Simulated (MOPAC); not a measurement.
# PM6-DH+ run of C5H10O2 (valeric acid)

Wanted: a structure relaxation of C5H10O2 (valeric acid). 

The calculation is run with MOPAC 23.2.5.

3 further runs of the same task are left out: 3 set aside as unsound or not needed.

**Measured values to compare with.**

From CRC Handbook of Chemistry and Physics, for the gas at 298.15 K: heat of formation -117.6 kcal/mol.

How close the calculation comes is told below.

### 1 The structure to begin with

C5H10O2 has 17 atoms, charge 0, and is taken as a singlet. As SMILES, `CCCCC(=O)O`. All atoms were displaced at random from a relaxed shape. The run starts from this shape.

Bond lengths: C1–C2 1.537 Å, C2–C3 1.536 Å, C3–C4 1.537 Å, C4–C5 1.487 Å, C5–O6 1.212 Å, C5–O7 1.334 Å, C1–H8 1.086 Å, C1–H9 1.090 Å, C1–H10 1.077 Å, C2–H11 1.070 Å, C2–H12 1.080 Å, C3–H13 1.097 Å, C3–H14 1.083 Å, C4–H15 1.082 Å, C4–H16 1.088 Å, O7–H17 0.977 Å. Some angles: C1–C2–C3 110.4°, C2–C3–C4 111.9°, C3–C4–C5 112.1°, C4–C5–O6 126.1°, C4–C5–O7 112.1°, O6–C5–O7 121.7°, C1–C2–H11 109.5°, C1–C2–H12 109.0°, C3–C2–H11 108.6°, C3–C2–H12 109.3°.

### 2 A geometry optimisation at PM6-DH+

Input file job.mop:

```
PM6-DH+ GNORM=0.05 CYCLES=300 BONDS PRECISE DISP THREADS=1 AUX(PRECISION=6)
C5H10O2 optimise

C -1.445161 1 -0.711789 1 1.917416 1
C -0.783195 1 0.143340 1 0.824551 1
C -0.268716 1 -0.749407 1 -0.314424 1
C 0.366481 1 0.073880 1 -1.446408 1
C 1.645777 1 0.706017 1 -1.027042 1
O 2.419507 1 0.271361 1 -0.201027 1
O 1.919077 1 1.804487 1 -1.732964 1
H -0.720808 1 -1.419190 1 2.309878 1
H -1.789899 1 -0.052297 1 2.714525 1
H -2.280927 1 -1.272966 1 1.535232 1
H 0.046369 1 0.675432 1 1.241514 1
H -1.510869 1 0.838662 1 0.431828 1
H -1.091307 1 -1.340447 1 -0.735849 1
H 0.474311 1 -1.445154 1 0.054879 1
H -0.309170 1 0.852825 1 -1.773404 1
H 0.569437 1 -0.550819 1 -2.313194 1
H 2.772535 1 2.200795 1 -1.470690 1
```

Launch:

```bash
$ mopac job.mop
```

job.out:

```text
MOPAC v23.2.5
PM6-DH+ CALCULATION RESULTS

 *  PM6-DH+    - CORRECT DISPERSION AND HYDROGEN BOND TERMS USING PM6-DH+
 *  PRECISE    - TIGHTER CRITERIA TO BE USED
 *  THREADS=1  - MULTI-THREADING NOT USED
 *  CYCLES=    - DO A MAXIMUM OF 300 STEPS
 *  GNORM      - EXIT WHEN GRADIENT NORM DROPS BELOW 0.050
 *  AUX        - OUTPUT AUXILIARY INFORMATION
 *  DISP       - PRINT DISPERSION AND HYDROGEN BOND ENERGIES
 *  BONDS      - FINAL BOND-ORDER MATRIX TO BE PRINTED
PM6-DH+ GNORM=0.05 CYCLES=300 BONDS PRECISE DISP THREADS=1 AUX(PRECISION=6)
 C5H10O2 optimise

   ATOM   CHEMICAL          X               Y               Z
  NUMBER   SYMBOL      (ANGSTROMS)     (ANGSTROMS)     (ANGSTROMS)

     1       C         -1.44516100  *  -0.71178900  *   1.91741600  *
     2       C         -0.78319500  *   0.14334000  *   0.82455100  *
     3       C         -0.26871600  *  -0.74940700  *  -0.31442400  *
     4       C          0.36648100  *   0.07388000  *  -1.44640800  *
     5       C          1.64577700  *   0.70601700  *  -1.02704200  *
     6       O          2.41950700  *   0.27136100  *  -0.20102700  *
[... 9 lines of this table left out ...]
    16       H          0.56943700  *  -0.55081900  *  -2.31319400  *
    17       H          2.77253500  *   2.20079500  *  -1.47069000  *

          CARTESIAN COORDINATES

    NO.       ATOM           X           Y           Z

     1         C         -1.4452     -0.7118      1.9174
     2         C         -0.7832      0.1433      0.8246
     3         C         -0.2687     -0.7494     -0.3144
     4         C          0.3665      0.0739     -1.4464
     5         C          1.6458      0.7060     -1.0270
     6         O          2.4195      0.2714     -0.2010
[... 9 lines of this table left out ...]
    16         H          0.5694     -0.5508     -2.3132
    17         H          2.7725      2.2008     -1.4707

 "Third-Generation Hydrogen-Bonding Corrections for Semiempirical QM Methods and Force Fields"

           Empirical Formula: C5 H10 O2  =    17 atoms

      MOLECULAR POINT GROUP   :   C1

      RHF CALCULATION, NO. OF DOUBLY OCCUPIED LEVELS = 21

          Geometry optimization using EF

          DIAGONAL MATRIX USED AS START HESSIAN

 CYCLE:     1 TIME:   0.004 TIME LEFT:  2.00D  GRAD.:    87.721 HEAT: -112.2656
 CYCLE:     2 TIME:   0.004 TIME LEFT:  2.00D  GRAD.:   111.475 HEAT: -113.1186
 CYCLE:     3 TIME:   0.004 TIME LEFT:  2.00D  GRAD.:    81.083 HEAT: -114.4784
 CYCLE:     4 TIME:   0.004 TIME LEFT:  2.00D  GRAD.:    26.487 HEAT: -115.7911
 CYCLE:     5 TIME:   0.000 TIME LEFT:  2.00D  GRAD.:    32.638 HEAT: -115.8389
 CYCLE:     6 TIME:   0.004 TIME LEFT:  2.00D  GRAD.:    21.858 HEAT: -116.0493
 CYCLE:     7 TIME:   0.000 TIME LEFT:  2.00D  GRAD.:    16.899 HEAT: -116.1181
 CYCLE:     8 TIME:   0.004 TIME LEFT:  2.00D  GRAD.:    17.465 HEAT: -116.1324
 CYCLE:     9 TIME:   0.004 TIME LEFT:  2.00D  GRAD.:     7.927 HEAT: -116.2324
 CYCLE:    10 TIME:   0.004 TIME LEFT:  2.00D  GRAD.:     3.802 HEAT: -116.2521
 CYCLE:    11 TIME:   0.000 TIME LEFT:  2.00D  GRAD.:     3.975 HEAT: -116.2591
 CYCLE:    12 TIME:   0.004 TIME LEFT:  2.00D  GRAD.:     2.940 HEAT: -116.2715
 CYCLE:    13 TIME:   0.000 TIME LEFT:  2.00D  GRAD.:     2.697 HEAT: -116.2839
 CYCLE:    14 TIME:   0.004 TIME LEFT:  2.00D  GRAD.:     2.108 HEAT: -116.2968
 CYCLE:    15 TIME:   0.000 TIME LEFT:  2.00D  GRAD.:     2.963 HEAT: -116.3043
 CYCLE:    16 TIME:   0.004 TIME LEFT:  2.00D  GRAD.:     2.783 HEAT: -116.3075
 CYCLE:    17 TIME:   0.004 TIME LEFT:  2.00D  GRAD.:     1.661 HEAT: -116.3125
 CYCLE:    18 TIME:   0.004 TIME LEFT:  2.00D  GRAD.:     1.526 HEAT: -116.3162
 CYCLE:    19 TIME:   0.000 TIME LEFT:  2.00D  GRAD.:     1.477 HEAT: -116.3200
 CYCLE:    20 TIME:   0.004 TIME LEFT:  2.00D  GRAD.:     1.368 HEAT: -116.3251
 CYCLE:    21 TIME:   0.000 TIME LEFT:  2.00D  GRAD.:     1.405 HEAT: -116.3280
 CYCLE:    22 TIME:   0.004 TIME LEFT:  2.00D  GRAD.:     0.925 HEAT: -116.3300
 CYCLE:    23 TIME:   0.000 TIME LEFT:  2.00D  GRAD.:     0.978 HEAT: -116.3312
 CYCLE:    24 TIME:   0.004 TIME LEFT:  2.00D  GRAD.:     0.787 HEAT: -116.3324
 CYCLE:    25 TIME:   0.000 TIME LEFT:  2.00D  GRAD.:     0.764 HEAT: -116.3340
 CYCLE:    26 TIME:   0.000 TIME LEFT:  2.00D  GRAD.:     0.957 HEAT: -116.3361
 CYCLE:    27 TIME:   0.004 TIME LEFT:  2.00D  GRAD.:     0.912 HEAT: -116.3378
 CYCLE:    28 TIME:   0.000 TIME LEFT:  2.00D  GRAD.:     0.833 HEAT: -116.3395
 CYCLE:    29 TIME:   0.004 TIME LEFT:  2.00D  GRAD.:     0.778 HEAT: -116.3409
 CYCLE:    30 TIME:   0.004 TIME LEFT:  2.00D  GRAD.:     0.750 HEAT: -116.3422
 CYCLE:    31 TIME:   0.000 TIME LEFT:  2.00D  GRAD.:     0.735 HEAT: -116.3438
 CYCLE:    32 TIME:   0.004 TIME LEFT:  2.00D  GRAD.:     0.733 HEAT: -116.3455
 CYCLE:    33 TIME:   0.000 TIME LEFT:  2.00D  GRAD.:     0.858 HEAT: -116.3474
 CYCLE:    34 TIME:   0.004 TIME LEFT:  2.00D  GRAD.:     1.117 HEAT: -116.3498
 CYCLE:    35 TIME:   0.004 TIME LEFT:  2.00D  GRAD.:     1.449 HEAT: -116.3531
 CYCLE:    36 TIME:   0.000 TIME LEFT:  2.00D  GRAD.:     1.789 HEAT: -116.3584
 CYCLE:    37 TIME:   0.004 TIME LEFT:  2.00D  GRAD.:     2.787 HEAT: -116.3682
 CYCLE:    38 TIME:   0.000 TIME LEFT:  2.00D  GRAD.:     1.957 HEAT: -116.3756
 CYCLE:    39 TIME:   0.004 TIME LEFT:  2.00D  GRAD.:     3.728 HEAT: -116.3867
 CYCLE:    40 TIME:   0.000 TIME LEFT:  2.00D  GRAD.:     1.996 HEAT: -116.3952
 CYCLE:    41 TIME:   0.004 TIME LEFT:  2.00D  GRAD.:     1.615 HEAT: -116.4016
 CYCLE:    42 TIME:   0.000 TIME LEFT:  2.00D  GRAD.:     2.636 HEAT: -116.4107
 CYCLE:    43 TIME:   0.004 TIME LEFT:  2.00D  GRAD.:     1.557 HEAT: -116.4151
 CYCLE:    44 TIME:   0.000 TIME LEFT:  2.00D  GRAD.:     1.837 HEAT: -116.4217
 CYCLE:    45 TIME:   0.004 TIME LEFT:  2.00D  GRAD.:     1.708 HEAT: -116.4268
 CYCLE:    46 TIME:   0.000 TIME LEFT:  2.00D  GRAD.:     1.807 HEAT: -116.4306
 CYCLE:    47 TIME:   0.004 TIME LEFT:  2.00D  GRAD.:     1.239 HEAT: -116.4353
 CYCLE:    48 TIME:   0.000 TIME LEFT:  2.00D  GRAD.:     2.823 HEAT: -116.4364
 CYCLE:    49 TIME:   0.004 TIME LEFT:  2.00D  GRAD.:     0.918 HEAT: -116.4389
 CYCLE:    50 TIME:   0.000 TIME LEFT:  2.00D  GRAD.:     0.638 HEAT: -116.4397
 CYCLE:    51 TIME:   0.004 TIME LEFT:  2.00D  GRAD.:     0.632 HEAT: -116.4406
 CYCLE:    52 TIME:   0.000 TIME LEFT:  2.00D  GRAD.:     0.745 HEAT: -116.4415
 CYCLE:    53 TIME:   0.004 TIME LEFT:  2.00D  GRAD.:     0.601 HEAT: -116.4420
 CYCLE:    54 TIME:   0.004 TIME LEFT:  2.00D  GRAD.:     0.742 HEAT: -116.4433
 CYCLE:    55 TIME:   0.000 TIME LEFT:  2.00D  GRAD.:     0.837 HEAT: -116.4445
 CYCLE:    56 TIME:   0.004 TIME LEFT:  2.00D  GRAD.:     1.211 HEAT: -116.4475
 CYCLE:    57 TIME:   0.000 TIME LEFT:  2.00D  GRAD.:     2.271 HEAT: -116.4483
 CYCLE:    58 TIME:   0.004 TIME LEFT:  2.00D  GRAD.:     0.874 HEAT: -116.4505
 CYCLE:    59 TIME:   0.000 TIME LEFT:  2.00D  GRAD.:     0.548 HEAT: -116.4518
 CYCLE:    60 TIME:   0.004 TIME LEFT:  2.00D  GRAD.:     0.891 HEAT: -116.4540
 CYCLE:    61 TIME:   0.000 TIME LEFT:  2.00D  GRAD.:     1.632 HEAT: -116.4551
 CYCLE:    62 TIME:   0.004 TIME LEFT:  2.00D  GRAD.:     1.297 HEAT: -116.4579
 CYCLE:    63 TIME:   0.004 TIME LEFT:  2.00D  GRAD.:     1.744 HEAT: -116.4607
 CYCLE:    64 TIME:   0.004 TIME LEFT:  2.00D  GRAD.:     1.745 HEAT: -116.4627
 CYCLE:    65 TIME:   0.000 TIME LEFT:  2.00D  GRAD.:     1.400 HEAT: -116.4648
 CYCLE:    66 TIME:   0.004 TIME LEFT:  2.00D  GRAD.:     3.692 HEAT: -116.4631
 CYCLE:    67 TIME:   0.004 TIME LEFT:  2.00D  GRAD.:     1.631 HEAT: -116.4687
 CYCLE:    68 TIME:   0.000 TIME LEFT:  2.00D  GRAD.:     1.188 HEAT: -116.4704
 CYCLE:    69 TIME:   0.004 TIME LEFT:  2.00D  GRAD.:     0.799 HEAT: -116.4732
 CYCLE:    70 TIME:   0.000 TIME LEFT:  2.00D  GRAD.:     0.466 HEAT: -116.4744
 CYCLE:    71 TIME:   0.004 TIME LEFT:  2.00D  GRAD.:     1.100 HEAT: -116.4754
 CYCLE:    72 TIME:   0.000 TIME LEFT:  2.00D  GRAD.:     1.205 HEAT: -116.4758
 CYCLE:    73 TIME:   0.004 TIME LEFT:  2.00D  GRAD.:     1.513 HEAT: -116.4767
 CYCLE:    74 TIME:   0.000 TIME LEFT:  2.00D  GRAD.:     1.192 HEAT: -116.4773
 CYCLE:    75 TIME:   0.004 TIME LEFT:  2.00D  GRAD.:     0.387 HEAT: -116.4788
 CYCLE:    76 TIME:   0.000 TIME LEFT:  2.00D  GRAD.:     0.590 HEAT: -116.4799
 CYCLE:    77 TIME:   0.004 TIME LEFT:  2.00D  GRAD.:     1.700 HEAT: -116.4812
 CYCLE:    78 TIME:   0.000 TIME LEFT:  2.00D  GRAD.:     0.613 HEAT: -116.4821
 CYCLE:    79 TIME:   0.004 TIME LEFT:  2.00D  GRAD.:     0.306 HEAT: -116.4829
 CYCLE:    80 TIME:   0.000 TIME LEFT:  2.00D  GRAD.:     0.337 HEAT: -116.4833
 CYCLE:    81 TIME:   0.004 TIME LEFT:  2.00D  GRAD.:     0.220 HEAT: -116.4835
 CYCLE:    82 TIME:   0.000 TIME LEFT:  2.00D  GRAD.:     0.127 HEAT: -116.4835
 CYCLE:    83 TIME:   0.004 TIME LEFT:  2.00D  GRAD.:     0.114 HEAT: -116.4836
 CYCLE:    84 TIME:   0.000 TIME LEFT:  2.00D  GRAD.:     0.061 HEAT: -116.4836
 CYCLE:    85 TIME:   0.004 TIME LEFT:  2.00D  GRAD.:     0.057 HEAT: -116.4836
 CYCLE:    86 TIME:   0.000 TIME LEFT:  2.00D  GRAD.:     0.074 HEAT: -116.4836
 CYCLE:    87 TIME:   0.004 TIME LEFT:  2.00D  GRAD.:     0.098 HEAT: -116.4836
 CYCLE:    88 TIME:   0.000 TIME LEFT:  2.00D  GRAD.:     0.160 HEAT: -116.4837
 CYCLE:    89 TIME:   0.004 TIME LEFT:  2.00D  GRAD.:     0.168 HEAT: -116.4837
 CYCLE:    90 TIME:   0.000 TIME LEFT:  2.00D  GRAD.:     0.304 HEAT: -116.4837
 CYCLE:    91 TIME:   0.004 TIME LEFT:  2.00D  GRAD.:     0.139 HEAT: -116.4839
 CYCLE:    92 TIME:   0.000 TIME LEFT:  2.00D  GRAD.:     0.106 HEAT: -116.4839
 CYCLE:    93 TIME:   0.004 TIME LEFT:  2.00D  GRAD.:     0.082 HEAT: -116.4840
 CYCLE:    94 TIME:   0.000 TIME LEFT:  2.00D  GRAD.:     0.070 HEAT: -116.4840
 CYCLE:    95 TIME:   0.004 TIME LEFT:  2.00D  GRAD.:     0.032 HEAT: -116.4840

     GRADIENT =  0.03250 IS LESS THAN CUTOFF =  0.05000

 -------------------------------------------------------------------------------
 PM6-DH+ GNORM=0.05 CYCLES=300 BONDS PRECISE DISP THREADS=1 AUX(PRECISION=6)
 C5H10O2 optimise

     GEOMETRY OPTIMISED USING EIGENVECTOR FOLLOWING (EF).
     SCF FIELD WAS ACHIEVED

                              PM6-DH+ CALCULATION

          FINAL HEAT OF FORMATION =       -116.48404 KCAL/MOL =    -487.36922 KJ/MOL

          TOTAL ENERGY            =     -30729.22343 KCAL/MOL = ELECTRONIC ENERGY + CORE-CORE REPULSION
          ENERGY OF ATOMS         =      30613.87775 KCAL/MOL
                              SUM =       -115.34568 KCAL/MOL
          DISPERSION ENERGY       =         -1.13835 KCAL/MOL
                              SUM =       -116.48404 KCAL/MOL = FINAL HEAT OF FORMATION

          TOTAL ENERGY            =      -1332.54525 EV
          ELECTRONIC ENERGY       =      -5504.97989 EV
          CORE-CORE REPULSION     =       4172.43464 EV
          COSMO AREA              =        148.79 SQUARE ANGSTROMS
          COSMO VOLUME            =        140.04 CUBIC ANGSTROMS

          GRADIENT NORM           =          0.03250          =       0.00788 PER ATOM
          IONIZATION POTENTIAL    =         11.196906 EV
          HOMO LUMO ENERGIES (EV) =        -11.197  0.580
          NO. OF FILLED LEVELS    =         21
          MOLECULAR WEIGHT        =        102.1328         POINT GROUP:  C1

          MOLECULAR DIMENSIONS (Angstroms)

            Atom       Atom       Distance
            H    17    H    10     6.57850
            H    16    H     9     4.50607
            O     6    H    15     2.97564

          SCF CALCULATIONS        =        103

          WALL-CLOCK TIME         =      0.215 SECONDS
          COMPUTATION TIME        =      0.204 SECONDS

   ATOM   CHEMICAL          X               Y               Z
  NUMBER   SYMBOL      (ANGSTROMS)     (ANGSTROMS)     (ANGSTROMS)

     1       C         -1.46170308  *  -0.58305402  *   1.90633020  *
     2       C         -0.81163230  *   0.17729991  *   0.75421725  *
     3       C         -0.24572535  *  -0.78147601  *  -0.30198790  *
     4       C          0.40400515  *  -0.03335271  *  -1.47222785  *
     5       C          1.69953281  *   0.59465875  *  -1.05468104  *
     6       O          2.68693885  *   0.11262238  *  -0.55450071  *
[... 9 lines of this table left out ...]
    16       H          0.60507546  *  -0.73523372  *  -2.31135315  *
    17       H          2.51729528  *   2.40903564  *  -1.08978122  *

                             CARTESIAN COORDINATES

   1    C       -1.461703077    -0.583054016     1.906330201
   2    C       -0.811632301     0.177299911     0.754217246
   3    C       -0.245725352    -0.781476011    -0.301987896
   4    C        0.404005152    -0.033352705    -1.472227845
   5    C        1.699532806     0.594658754    -1.054681043
   6    O        2.686938855     0.112622382    -0.554500715
[... 9 lines of this table left out ...]
  16    H        0.605075457    -0.735233719    -2.311353151
  17    H        2.517295276     2.409035641    -1.089781218

           Empirical Formula: C5 H10 O2  =    17 atoms

      MOLECULAR POINT GROUP   :   C1

                  EIGENVALUES
 -32.37653 -30.48284 -29.04111 -26.81022 -23.69763 -21.44219 -20.05825 -18.19231
 -16.93996 -16.37469 -15.61703 -14.96515 -14.47476 -13.94237 -13.35293 -12.90504
 -12.48539 -12.23215 -11.95249 -11.65426 -11.19691   0.58017   1.76720   2.98041
   3.59447   4.00849   4.11117   4.41270   4.79619   5.03519   5.22524   5.61426
   5.70466   5.76987   6.00643   6.09774   6.34252   6.73794

              NET ATOMIC CHARGES AND DIPOLE CONTRIBUTIONS

  ATOM NO.   TYPE          CHARGE      No. of ELECS.   s-Pop       p-Pop
    1          C          -0.463652        4.4637     1.08196     3.38169
    2          C          -0.224627        4.2246     1.08154     3.14308
    3          C          -0.232441        4.2324     1.08596     3.14648
    4          C          -0.388962        4.3890     1.10285     3.28611
    5          C           0.651138        3.3489     1.10061     2.24825
    6          O          -0.510771        6.5108     1.85129     4.65948
[... 9 lines of this table left out ...]
   16          H           0.181762        0.8182     0.81824
   17          H           0.338154        0.6618     0.66185
 DIPOLE           X         Y         Z       TOTAL
 POINT-CHG.    -2.484    -0.166    -0.565     2.553
 HYBRID         0.527     0.288     0.055     0.603
 SUM           -1.957     0.121    -0.510     2.026

          ATOMIC ORBITAL ELECTRON POPULATIONS

     Atom    s        px        py        pz
    1  C   1.08196   1.14761   1.14157   1.09251
    2  C   1.08154   1.10470   1.03816   1.00022
    3  C   1.08596   1.10895   1.04786   0.98967
    4  C   1.10285   1.04599   1.13930   1.10082
    5  C   1.10061   0.82949   0.74276   0.67600
    6  O   1.85129   1.43261   1.73884   1.48804
    7  O   1.81619   1.54275   1.38411   1.80202
    8  H   0.84891
    9  H   0.85117
   10  H   0.85255
   11  H   0.86605
   12  H   0.86877
   13  H   0.85929
   14  H   0.84810
   15  H   0.81071
   16  H   0.81824
   17  H   0.66185

          BONDING CONTRIBUTION OF EACH M.O.

  1.4133  1.0490  1.9117  1.9032  1.8040  1.8645  1.8205  1.3357  1.2542  1.5567
  1.6974  1.8866  1.7008  1.2761  1.8406  1.7580  1.9626  0.5752  1.9706  1.8413
  0.8558 -1.8974 -2.1201 -1.9902 -1.9656 -1.9909 -1.9003 -1.9789 -1.8773 -1.9049
 -1.9440 -1.9445 -1.9410 -1.9719 -2.0002 -1.9541 -1.9687 -1.9276

            (VALENCIES)   BOND ORDERS

     1  C     (3.930)     2  C 1.006    10  H 0.972     8  H 0.971     9  H 0.971

     2  C     (3.962)     1  C 1.006     3  C 1.001    12  H 0.973    11  H 0.972

     3  C     (3.948)     2  C 1.001     4  C 0.984    13  H 0.968    14  H 0.967

     4  C     (3.934)     3  C 0.984     5  C 0.955    15  H 0.950    16  H 0.944     6  O 0.051     7  O 0.023
                         17  H 0.016

     5  C     (3.755)     6  O 1.789     7  O 0.985     4  C 0.955

     6  O     (2.032)     5  C 1.789     7  O 0.168     4  C 0.051

     7  O     (2.045)     5  C 0.985    17  H 0.858     6  O 0.168     4  C 0.023

[... 17 lines of this table left out ...]

    17  H     (0.886)     7  O 0.858     4  C 0.016

 *                    *
 * JOB ENDED NORMALLY *
 *                    *

 TOTAL JOB TIME:             0.22 SECONDS

 == MOPAC DONE ==
```

Run time: 0.24 s. Hardware: 1 thread of Intel Xeon 6975P-C (Granite Rapids), shared host.

Steps, from the record of the run:

```tsv
step	energy from the first frame kept (eV)	largest force (eV/Å)
0	0.0000	2.2370
4	-0.1550	0.6709
8	-0.1720	0.2236
12	-0.1742	0.0672
16	-0.1755	0.0317
20	-0.1762	0.0250
24	-0.1764	0.0140
28	-0.1767	0.0130
32	-0.1770	0.0178
36	-0.1779	0.0599
40	-0.1794	0.0259
44	-0.1804	0.0463
48	-0.1810	0.0255
52	-0.1811	0.0111
56	-0.1814	0.0684
60	-0.1817	0.0449
64	-0.1821	0.0420
68	-0.1825	0.0213
72	-0.1826	0.0470
76	-0.1828	0.0511
80	-0.1829	0.0045
84	-0.1829	0.0014
88	-0.1829	0.0041
92	-0.1829	0.0023
94	-0.1829	0.0008
```

After the run. Bond lengths: C1–C2 1.526 Å, C2–C3 1.535 Å, C3–C4 1.533 Å, C4–C5 1.499 Å, C5–O6 1.207 Å, C5–O7 1.381 Å, C1–H8 1.097 Å, C1–H9 1.096 Å, C1–H10 1.096 Å, C2–H11 1.109 Å, C2–H12 1.108 Å, C3–H13 1.108 Å, C3–H14 1.111 Å, C4–H15 1.113 Å, C4–H16 1.112 Å, O7–H17 0.993 Å. Some angles: C1–C2–C3 111.4°, C2–C3–C4 112.1°, C3–C4–C5 111.0°, C4–C5–O6 130.9°, C4–C5–O7 109.7°, O6–C5–O7 119.4°, C1–C2–H11 109.7°, C1–C2–H12 109.9°, C3–C2–H11 110.0°, C3–C2–H12 110.0°.

### 3 Outcome

At PM6-DH+:

| quantity | value |
| --- | --- |
| total energy at the end | -48.97013 Eh |
| dipole moment | 2.03 D |
| HOMO energy | -11.20 eV |
| LUMO energy | 0.58 eV |
| HOMO–LUMO gap | 11.78 eV |
| dispersion energy | -4.76 kJ/mol |
| heat of formation | -116.5 kcal/mol |

**Reading.** At the final geometry: Bond lengths: C1–C2 1.526 Å, C2–C3 1.535 Å, C3–C4 1.533 Å, C4–C5 1.499 Å, C5–O6 1.207 Å, C5–O7 1.381 Å, C1–H8 1.097 Å, C1–H9 1.096 Å, C1–H10 1.096 Å, C2–H11 1.109 Å, C2–H12 1.108 Å, C3–H13 1.108 Å, C3–H14 1.111 Å, C4–H15 1.113 Å, C4–H16 1.112 Å, O7–H17 0.993 Å. Some angles: C1–C2–C3 111.4°, C2–C3–C4 112.1°, C3–C4–C5 111.0°, C4–C5–O6 130.9°, C4–C5–O7 109.7°, O6–C5–O7 119.4°, C1–C2–H11 109.7°, C1–C2–H12 109.9°, C3–C2–H11 110.0°, C3–C2–H12 110.0°. The optimisation took 94 steps and changed the energy by -0.183 eV. The measured heat of formation at 298 K is -117.6 kcal/mol (CRC Handbook of Chemistry and Physics); the method is off by +1.1 kcal/mol.
